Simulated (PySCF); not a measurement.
# CI: changing the method

Aim: see what other levels and later steps give for CI.

The runs use PySCF 2.14.0; each script names its method and basis.

7 further runs of the same task are left out: 1 for a known fault of the program, 6 that didn't finish.

## 1. Starting geometry

CI: 2 atoms, charge 0, spin multiplicity 2.

Bond lengths: C1–I2 1.818 Å.

## 2. The run that the others are compared with

input.py reads:

```python
from pyscf import gto, scf, mp

mol = gto.M(
    atom='C 0 0 0; I 0 0 1.818',
    basis='lanl2dz',
    ecp={'I': 'lanl2dz'},
    charge=0,
    spin=1,
    verbose=4,
)
mf = scf.UHF(mol)
mf.kernel()
mp.MP2(mf, frozen=1).kernel()
mf.dip_moment()
print('orbital energies (hartree):', [e[max(0, n-3):n+3].round(4) for e, n in zip(mf.mo_energy, mol.nelec)])
```

Run with:

```sh
$ OMP_NUM_THREADS=1 python input.py
```

The log of the run:

```text
PySCF version 2.14.0

[INPUT] verbose = 4
[INPUT] num. atoms = 2
[INPUT] num. electrons = 13
[INPUT] charge = 0
[INPUT] spin (= nelec alpha-beta = 2S) = 1
[INPUT] symmetry False subgroup None
[INPUT] Mole.unit = angstrom
[INPUT] Symbol           X                Y                Z      unit          X                Y                Z       unit  Magmom
[INPUT]  1 C      0.000000000000   0.000000000000   0.000000000000 AA    0.000000000000   0.000000000000   0.000000000000 Bohr   0.0
[INPUT]  2 I      0.000000000000   0.000000000000   1.818000000000 AA    0.000000000000   0.000000000000   3.435522094459 Bohr   0.0

nuclear repulsion = 12.2252160938614
number of shells = 9
number of NR pGTOs = 37
number of NR cGTOs = 17
basis = lanl2dz
ecp = {'I': 'lanl2dz'}

******** <class 'pyscf.scf.uhf.UHF'> ********
method = UHF
initial guess = minao
damping factor = 0
level_shift factor = 0
DIIS = <class 'pyscf.scf.diis.CDIIS'>
diis_start_cycle = 1
diis_space = 8
diis_damp = 0
SCF conv_tol = 1e-09
SCF conv_tol_grad = None
SCF max_cycles = 50
direct_scf = True
direct_scf_tol = 1e-13
number electrons alpha = 7  beta = 6
Set gradient conv threshold to 3.16228e-05
init E= -45.3710762917406

[... the frontier-level lines of each cycle are left out ...]

cycle= 1 E= -48.7095357937925  delta_E= -3.34  |g|= 0.311  |ddm|= 2.53
cycle= 2 E= -48.7846356512021  delta_E= -0.0751  |g|= 0.158  |ddm|= 0.653
cycle= 3 E= -48.8043570634029  delta_E= -0.0197  |g|= 0.0491  |ddm|= 0.306
cycle= 4 E= -48.8090791591198  delta_E= -0.00472  |g|= 0.022  |ddm|= 0.0966
cycle= 5 E= -48.8104188388666  delta_E= -0.00134  |g|= 0.0048  |ddm|= 0.0968
cycle= 6 E= -48.8104763593707  delta_E= -5.75e-05  |g|= 0.00184  |ddm|= 0.0172
cycle= 7 E= -48.8104888415208  delta_E= -1.25e-05  |g|= 0.000833  |ddm|= 0.00788
cycle= 8 E= -48.8104926124123  delta_E= -3.77e-06  |g|= 0.000227  |ddm|= 0.00604
cycle= 9 E= -48.8104928683514  delta_E= -2.56e-07  |g|= 4.07e-05  |ddm|= 0.00206
cycle= 10 E= -48.8104928727645  delta_E= -4.41e-09  |g|= 1.14e-05  |ddm|= 0.000235
cycle= 11 E= -48.8104928731022  delta_E= -3.38e-10  |g|= 4.34e-06  |ddm|= 4.59e-05
Extra cycle  E= -48.810492873147  delta_E= -4.48e-11  |g|= 2.7e-06  |ddm|= 9.38e-06
converged SCF energy = -48.810492873147  <S^2> = 0.75973383  2S+1 = 2.0097103

******** <class 'pyscf.mp.ump2.UMP2'> ********
nocc = (np.int64(6), np.int64(5)), nmo = (16, 16)
frozen orbitals 1
E(UMP2) = -48.8883803996279  E_corr = -0.0778875264808712
E(SCS-UMP2) = -48.8878836579117  E_corr = -0.0773907847646457
E_corr(same-spin) = -0.0185472080912305
E_corr(oppo-spin) = -0.0593403183896407
Dipole moment(X, Y, Z, Debye):  0.00000, -0.00000,  2.15462
orbital energies (hartree): [array([-0.4449, -0.4378, -0.3398,  0.0283,  0.1525,  0.4457]), array([-0.4439, -0.4298, -0.3961,  0.0585,  0.1015,  0.1701])]
```

It took 1.4 s on 1 thread of Arm Neoverse N1, shared host; peak memory 0.11 GiB.

In short: E(SCF) = -48.810493 Eh, 11 cycles, E(MP2) − E(SCF) = -0.07789 Eh, ⟨S²⟩ = 0.760, μ = 2.15 D (of the SCF density).

The bond length is a typed value, not an optimised one.

## 3. M06 (UKS)

Run 1 changes functional: none (Hartree–Fock) → m06; SCF type: UHF → UKS; step after the SCF: mp2 → analyze.

Edit input.py of step 2 so:

```diff
@@ -1,2 +1,2 @@
-from pyscf import gto, scf, mp
+from pyscf import gto, dft
 
@@ -10,5 +10,5 @@
 )
-mf = scf.UHF(mol)
+mf = dft.UKS(mol, xc='m06')
 mf.kernel()
-mp.MP2(mf, frozen=1).kernel()
+mf.mulliken_pop()
 mf.dip_moment()
```

Run with:

```sh
$ OMP_NUM_THREADS=1 python input.py
```

The log of the run:

```text
PySCF version 2.14.0

[INPUT] verbose = 4
[INPUT] num. atoms = 2
[INPUT] num. electrons = 13
[INPUT] charge = 0
[INPUT] spin (= nelec alpha-beta = 2S) = 1
[INPUT] symmetry False subgroup None
[INPUT] Mole.unit = angstrom
[INPUT] Symbol           X                Y                Z      unit          X                Y                Z       unit  Magmom
[INPUT]  1 C      0.000000000000   0.000000000000   0.000000000000 AA    0.000000000000   0.000000000000   0.000000000000 Bohr   0.0
[INPUT]  2 I      0.000000000000   0.000000000000   1.818000000000 AA    0.000000000000   0.000000000000   3.435522094459 Bohr   0.0

nuclear repulsion = 12.2252160938614
number of shells = 9
number of NR pGTOs = 37
number of NR cGTOs = 17
basis = lanl2dz
ecp = {'I': 'lanl2dz'}

******** <class 'pyscf.dft.uks.UKS'> ********
method = UKS
initial guess = minao
damping factor = 0
level_shift factor = 0
DIIS = <class 'pyscf.scf.diis.CDIIS'>
diis_start_cycle = 1
diis_space = 8
diis_damp = 0
SCF conv_tol = 1e-09
SCF conv_tol_grad = None
SCF max_cycles = 50
direct_scf = True
direct_scf_tol = 1e-13
number electrons alpha = 7  beta = 6
XC library pyscf.dft.libxc version 7.0.0
    S. Lehtola, C. Steigemann, M. J.T. Oliveira, and M. A.L. Marques.,  SoftwareX 7, 1–5 (2018)
XC functionals = m06
    Y. Zhao and D. G. Truhlar.,  Theor. Chem. Acc. 120, 215 (2008)
    Y. Zhao and D. G. Truhlar.,  Theor. Chem. Acc. 120, 215 (2008)
radial grids:
    Treutler-Ahlrichs [JCP 102, 346 (1995); DOI:10.1063/1.469408] (M4) radial grids

becke partition: Becke, JCP 88, 2547 (1988); DOI:10.1063/1.454033
pruning grids: <function nwchem_prune>
grids dens level: 3
symmetrized grids: False
atomic radii adjust function: <function treutler_atomic_radii_adjust>
small_rho_cutoff = 0
Set gradient conv threshold to 3.16228e-05
tot grids = 36080
init E= -46.0173608069667

[... the frontier-level lines of each cycle are left out ...]

cycle= 1 E= -48.4587090913874  delta_E= -2.44  |g|= 0.924  |ddm|= 2.74
cycle= 2 E= -47.4203758370926  delta_E= 1.04  |g|= 1.16  |ddm|= 10.5
cycle= 3 E= -49.1668459449184  delta_E= -1.75  |g|= 0.194  |ddm|= 9.95
cycle= 4 E= -49.1978659437129  delta_E= -0.031  |g|= 0.0585  |ddm|= 0.404
cycle= 5 E= -49.2006535348634  delta_E= -0.00279  |g|= 0.00791  |ddm|= 0.111
cycle= 6 E= -49.2007740475978  delta_E= -0.000121  |g|= 0.00218  |ddm|= 0.0246
cycle= 7 E= -49.2007935305034  delta_E= -1.95e-05  |g|= 0.000859  |ddm|= 0.0103
cycle= 8 E= -49.2007954796129  delta_E= -1.95e-06  |g|= 0.000174  |ddm|= 0.00305
cycle= 9 E= -49.2007955629045  delta_E= -8.33e-08  |g|= 4.7e-05  |ddm|= 0.00066
cycle= 10 E= -49.200795566728  delta_E= -3.82e-09  |g|= 5.84e-06  |ddm|= 0.000123
cycle= 11 E= -49.2007955668395  delta_E= -1.12e-10  |g|= 1.39e-06  |ddm|= 3.34e-05
Extra cycle  E= -49.2007955668557  delta_E= -1.62e-11  |g|= 1.09e-06  |ddm|= 1.23e-05
converged SCF energy = -49.2007955668557  <S^2> = 0.75873467  2S+1 = 2.0087157
 ** Mulliken pop       alpha | beta **
pop of  0 C 1s        0.99925 | 0.99936
pop of  0 C 2s        0.47874 | 0.44800
pop of  0 C 3s        0.53180 | 0.56476
pop of  0 C 2px       0.27749 | 0.09754
pop of  0 C 2py       0.62448 | 0.08856
pop of  0 C 2pz       0.44746 | 0.39603
pop of  0 C 3px       0.09576 | 0.04532
pop of  0 C 3py       0.19711 | 0.04160
pop of  0 C 3pz       0.01500 | 0.02052
pop of  1 I 5s        0.36621 | 0.36587
pop of  1 I 6s        0.62328 | 0.61988
pop of  1 I 5px       0.47613 | 0.48537
pop of  1 I 5py       0.54660 | 0.48992
pop of  1 I 5pz       0.42834 | 0.45656
pop of  1 I 6px       0.36687 | 0.37177
pop of  1 I 6py       0.41556 | 0.37991
pop of  1 I 6pz       0.10992 | 0.12902
In total             7.00000 | 6.00000
 ** Mulliken atomic charges   ( Nelec_alpha | Nelec_beta ) **
charge of  0C =     -0.36877  (     3.66708      2.70168 )
charge of  1I =      0.36877  (     3.33292      3.29832 )
Dipole moment(X, Y, Z, Debye):  0.00000, -0.00000,  2.83603
orbital energies (hartree): [array([-0.3615, -0.3079, -0.2011, -0.1092,  0.0259,  0.3175]), array([-0.3594, -0.3459, -0.2769, -0.0846, -0.0605,  0.0376])]
```

Run time: 3.3 s. Hardware: 1 thread of Arm Neoverse N1, shared host; peak memory 0.15 GiB.

Result: E(SCF) = -49.200796 Eh, 11 cycles, ⟨S²⟩ = 0.759, μ = 2.84 D.

## 4. Frozen orbitals 2

Run 2 changes frozen orbitals: 1 → 2.

Edit input.py of step 2 so:

```diff
@@ -12,3 +12,3 @@
 mf.kernel()
-mp.MP2(mf, frozen=1).kernel()
+mp.MP2(mf, frozen=2).kernel()
 mf.dip_moment()
```

Run with:

```sh
$ OMP_NUM_THREADS=1 python input.py
```

The log of the run:

```text
PySCF version 2.14.0

[INPUT] verbose = 4
[INPUT] num. atoms = 2
[INPUT] num. electrons = 13
[INPUT] charge = 0
[INPUT] spin (= nelec alpha-beta = 2S) = 1
[INPUT] symmetry False subgroup None
[INPUT] Mole.unit = angstrom
[INPUT] Symbol           X                Y                Z      unit          X                Y                Z       unit  Magmom
[INPUT]  1 C      0.000000000000   0.000000000000   0.000000000000 AA    0.000000000000   0.000000000000   0.000000000000 Bohr   0.0
[INPUT]  2 I      0.000000000000   0.000000000000   1.818000000000 AA    0.000000000000   0.000000000000   3.435522094459 Bohr   0.0

nuclear repulsion = 12.2252160938614
number of shells = 9
number of NR pGTOs = 37
number of NR cGTOs = 17
basis = lanl2dz
ecp = {'I': 'lanl2dz'}

******** <class 'pyscf.scf.uhf.UHF'> ********
method = UHF
initial guess = minao
damping factor = 0
level_shift factor = 0
DIIS = <class 'pyscf.scf.diis.CDIIS'>
diis_start_cycle = 1
diis_space = 8
diis_damp = 0
SCF conv_tol = 1e-09
SCF conv_tol_grad = None
SCF max_cycles = 50
direct_scf = True
direct_scf_tol = 1e-13
number electrons alpha = 7  beta = 6
Set gradient conv threshold to 3.16228e-05
init E= -45.3710762917406

[... the frontier-level lines of each cycle are left out ...]

cycle= 1 E= -48.7095357937925  delta_E= -3.34  |g|= 0.311  |ddm|= 2.53
cycle= 2 E= -48.7846356512021  delta_E= -0.0751  |g|= 0.158  |ddm|= 0.653
cycle= 3 E= -48.8043570634029  delta_E= -0.0197  |g|= 0.0491  |ddm|= 0.306
cycle= 4 E= -48.8090791591198  delta_E= -0.00472  |g|= 0.022  |ddm|= 0.0966
cycle= 5 E= -48.8104188388666  delta_E= -0.00134  |g|= 0.0048  |ddm|= 0.0968
cycle= 6 E= -48.8104763593707  delta_E= -5.75e-05  |g|= 0.00184  |ddm|= 0.0172
cycle= 7 E= -48.8104888415208  delta_E= -1.25e-05  |g|= 0.000833  |ddm|= 0.00788
cycle= 8 E= -48.8104926124123  delta_E= -3.77e-06  |g|= 0.000227  |ddm|= 0.00604
cycle= 9 E= -48.8104928683514  delta_E= -2.56e-07  |g|= 4.07e-05  |ddm|= 0.00206
cycle= 10 E= -48.8104928727645  delta_E= -4.41e-09  |g|= 1.14e-05  |ddm|= 0.000235
cycle= 11 E= -48.8104928731022  delta_E= -3.38e-10  |g|= 4.34e-06  |ddm|= 4.59e-05
Extra cycle  E= -48.810492873147  delta_E= -4.48e-11  |g|= 2.7e-06  |ddm|= 9.38e-06
converged SCF energy = -48.810492873147  <S^2> = 0.75973383  2S+1 = 2.0097103

******** <class 'pyscf.mp.ump2.UMP2'> ********
nocc = (np.int64(5), np.int64(4)), nmo = (15, 15)
frozen orbitals 2
E(UMP2) = -48.8726182814796  E_corr = -0.0621254083325819
E(SCS-UMP2) = -48.8715645479346  E_corr = -0.0610716747875842
E_corr(same-spin) = -0.0155524790902085
E_corr(oppo-spin) = -0.0465729292423734
Dipole moment(X, Y, Z, Debye):  0.00000, -0.00000,  2.15462
orbital energies (hartree): [array([-0.4449, -0.4378, -0.3398,  0.0283,  0.1525,  0.4457]), array([-0.4439, -0.4298, -0.3961,  0.0585,  0.1015,  0.1701])]
```

It took 1.4 s on 1 thread of Arm Neoverse N1, shared host.

This run: E(SCF) = -48.810493 Eh (no change), 11 cycles, E(MP2) − E(SCF) = -0.06213 Eh, ⟨S²⟩ = 0.760, μ = 2.15 D (of the SCF density).

## 5. Frozen orbitals none

Run 3 changes frozen orbitals: 1 → none.

Edit input.py of step 2 so:

```diff
@@ -12,3 +12,3 @@
 mf.kernel()
-mp.MP2(mf, frozen=1).kernel()
+mp.MP2(mf).kernel()
 mf.dip_moment()
```

Run with:

```sh
$ OMP_NUM_THREADS=1 python input.py
```

The log of the run:

```text
PySCF version 2.14.0

[INPUT] verbose = 4
[INPUT] num. atoms = 2
[INPUT] num. electrons = 13
[INPUT] charge = 0
[INPUT] spin (= nelec alpha-beta = 2S) = 1
[INPUT] symmetry False subgroup None
[INPUT] Mole.unit = angstrom
[INPUT] Symbol           X                Y                Z      unit          X                Y                Z       unit  Magmom
[INPUT]  1 C      0.000000000000   0.000000000000   0.000000000000 AA    0.000000000000   0.000000000000   0.000000000000 Bohr   0.0
[INPUT]  2 I      0.000000000000   0.000000000000   1.818000000000 AA    0.000000000000   0.000000000000   3.435522094459 Bohr   0.0

nuclear repulsion = 12.2252160938614
number of shells = 9
number of NR pGTOs = 37
number of NR cGTOs = 17
basis = lanl2dz
ecp = {'I': 'lanl2dz'}

******** <class 'pyscf.scf.uhf.UHF'> ********
method = UHF
initial guess = minao
damping factor = 0
level_shift factor = 0
DIIS = <class 'pyscf.scf.diis.CDIIS'>
diis_start_cycle = 1
diis_space = 8
diis_damp = 0
SCF conv_tol = 1e-09
SCF conv_tol_grad = None
SCF max_cycles = 50
direct_scf = True
direct_scf_tol = 1e-13
number electrons alpha = 7  beta = 6
Set gradient conv threshold to 3.16228e-05
init E= -45.3710762917406

[... the frontier-level lines of each cycle are left out ...]

cycle= 1 E= -48.7095357937925  delta_E= -3.34  |g|= 0.311  |ddm|= 2.53
cycle= 2 E= -48.7846356512021  delta_E= -0.0751  |g|= 0.158  |ddm|= 0.653
cycle= 3 E= -48.8043570634029  delta_E= -0.0197  |g|= 0.0491  |ddm|= 0.306
cycle= 4 E= -48.8090791591198  delta_E= -0.00472  |g|= 0.022  |ddm|= 0.0966
cycle= 5 E= -48.8104188388666  delta_E= -0.00134  |g|= 0.0048  |ddm|= 0.0968
cycle= 6 E= -48.8104763593707  delta_E= -5.75e-05  |g|= 0.00184  |ddm|= 0.0172
cycle= 7 E= -48.8104888415208  delta_E= -1.25e-05  |g|= 0.000833  |ddm|= 0.00788
cycle= 8 E= -48.8104926124123  delta_E= -3.77e-06  |g|= 0.000227  |ddm|= 0.00604
cycle= 9 E= -48.8104928683514  delta_E= -2.56e-07  |g|= 4.07e-05  |ddm|= 0.00206
cycle= 10 E= -48.8104928727645  delta_E= -4.41e-09  |g|= 1.14e-05  |ddm|= 0.000235
cycle= 11 E= -48.8104928731022  delta_E= -3.38e-10  |g|= 4.34e-06  |ddm|= 4.59e-05
Extra cycle  E= -48.810492873147  delta_E= -4.48e-11  |g|= 2.7e-06  |ddm|= 9.38e-06
converged SCF energy = -48.810492873147  <S^2> = 0.75973383  2S+1 = 2.0097103

******** <class 'pyscf.mp.ump2.UMP2'> ********
nocc = (np.int64(7), np.int64(6)), nmo = (17, 17)
E(UMP2) = -48.8891314185156  E_corr = -0.0786385453686095
E(SCS-UMP2) = -48.888691478764  E_corr = -0.0781986056169509
E_corr(same-spin) = -0.0186549794139006
E_corr(oppo-spin) = -0.0599835659547089
Dipole moment(X, Y, Z, Debye):  0.00000, -0.00000,  2.15462
orbital energies (hartree): [array([-0.4449, -0.4378, -0.3398,  0.0283,  0.1525,  0.4457]), array([-0.4439, -0.4298, -0.3961,  0.0585,  0.1015,  0.1701])]
```

It took 1.4 s on 1 thread of Arm Neoverse N1, shared host.

Result: E(SCF) = -48.810493 Eh (no change), 11 cycles, E(MP2) − E(SCF) = -0.07864 Eh, ⟨S²⟩ = 0.760, μ = 2.15 D (of the SCF density).

(Continued in part 2 of 2.)
